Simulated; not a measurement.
# BGeH (singlet): trial inputs and their diagnosis at distance B2–H3 = 2.568 Å

2 inputs are run for BGeH (singlet) as typed; the log has to tell whether the result can be used and what must change.

The runs use an electronic-structure code, Gaussian basis; the settings change from run to run.

**1. The system**

The geometry derives from a PBE0/def2-TZVP stationary point (not a proven minimum). One bond is set to the value named and the two fragments are kept rigid. No spin-orbit coupling is included. The filled d shell of Ge counts as core when cores are frozen.

3 atoms, charge 0, spin multiplicity 1.

Atoms are counted from 1 here; the program's logs count them from 0.

Bond lengths: Ge1–B2 1.963 Å.

**2. Try 1**

in.yaml reads:

```yaml
crystal:
  periodic: [false, false, false]
  atoms:
    - {symbol: Ge, position_ang: [0.000000, 0.000000, -2.164540]}
    - {symbol: B, position_ang: [0.000000, 0.000000, -0.201730]}
    - {symbol: H, position_ang: [0.000000, 0.000000, 2.366270]}
basis:
  gaussian: {orbitals: cc-pVDZ}
hamiltonian: {xc: r2scan}
correlation: {active_space: {window: {electrons: 2, orbitals: 2}}}
accuracy: high
```

The run is started by

```
dft run in.yaml --threads 1 --pin off --events-out ev --progress --plain --max-ram 2393MiB
```

What it wrote:

```text
Error: invalid value for `correlation.active_space`: it starts from restricted Hartree–Fock orbitals; set hamiltonian.xc: hf without magnetization.spin_polarized
```

Wall time 0.03 s (1 thread of Arm Neoverse V2, shared host).

Diagnosis: The run was refused. An active space is asked on a functional's orbitals. Cure: start from Hartree-Fock.

**3. Try 2**

in.yaml reads:

```yaml
crystal:
  periodic: [false, false, false]
  atoms:
    - {symbol: Ge, position_ang: [0.050000, 0.300000, -0.201730]}
    - {symbol: B, position_ang: [0.000000, 0.000000, -0.201730]}
    - {symbol: H, position_ang: [0.000000, 0.000000, 2.366270]}
basis:
  gaussian: {orbitals: cc-pVDZ, fitting: {mean_field: def2-universal-jkfit}}
correlation: {active_space: {window: {electrons: 2, orbitals: 5}}}
output: {forces: true}
```

The command is unchanged.

What it wrote:

```text
Functional definition: HF
  name "HF"
  cite "Fock, Z. Phys. 61, 126 (1930) doi:10.1007/BF01340294"
  parent pbe
  exchange = exact_x
  correlation = 0
359 factors; integrals over basis functions are off by at most 5.8e-1 eV
mean field evaluation 1: about -55642.3480 eV, gradient 1.3e2 eV
mean field evaluation 2: about -55655.1408 eV, gradient 2.1e1 eV
mean field evaluation 4: about -55655.8631 eV, gradient 5.3e-1 eV
mean field -55655.86452056 eV, -2045.3152962306 hartree, gradient 2.2e-6 eV, S^2 0.000000; 0 other end points of the search recorded, 0 dependent functions left out
reference -55655.86452056 eV, -2045.3152962306 hartree; 19, 19 occupied and 27, 27 virtual orbitals, 359 factors
state -55656.54190020 eV, -2045.3401894733 hartree
2 active orbitals were swapped for others, from the solution at -55656.23629481 eV, -2045.3289586825 hartree to that at -55656.54190020 eV, -2045.3401894733 hartree; typed "places" are swapped only where nearly empty or full, and so, without "given_window_search", are "orbital_numbers", "shells" and a window whose orbitals a file names under [Active]
the calculation of the forces begins
Total energy: -55656.54190020 eV, -2045.3401894733 hartree
Atom 0 at     0.050000     0.300000    -0.201730 Å, force  1642.443957  9854.663742     0.514334 eV/Å
Atom 1 at     0.000000     0.000000    -0.201730 Å, force -1642.453971 -9854.723827    -0.010505 eV/Å
Atom 2 at     0.000000     0.000000     2.366270 Å, force     0.010014     0.060086    -0.503829 eV/Å
Dipole moment:     0.059994     0.359966    -1.918050 e Å
```

It took 3.9 s on 1 thread of Arm Neoverse V2, shared host.

Diagnosis: The run converged, which proves nothing about the input. One atom lies on top of another. The shortest distance is 0.30 Å, against 1.96 Å in the geometry of step 1. Its energy belongs to another geometry. Fix: restore its position.

**4. How the runs ended**

| try | level | ended | cause | time |
| --- | --- | --- | --- | --- |
| 1 | CASSCF(2,2)/cc-pVDZ | refused | an active space is asked on a functional's orbitals | 0.03 s |
| 2 | CASSCF(2,5)/cc-pVDZ | converged | one atom lies on top of another | 3.9 s |

1 refused, 1 converged. The input that converges on a wrong geometry or spin is the dangerous one: no error points at it, so geometry and ⟨S²⟩ have to be checked.
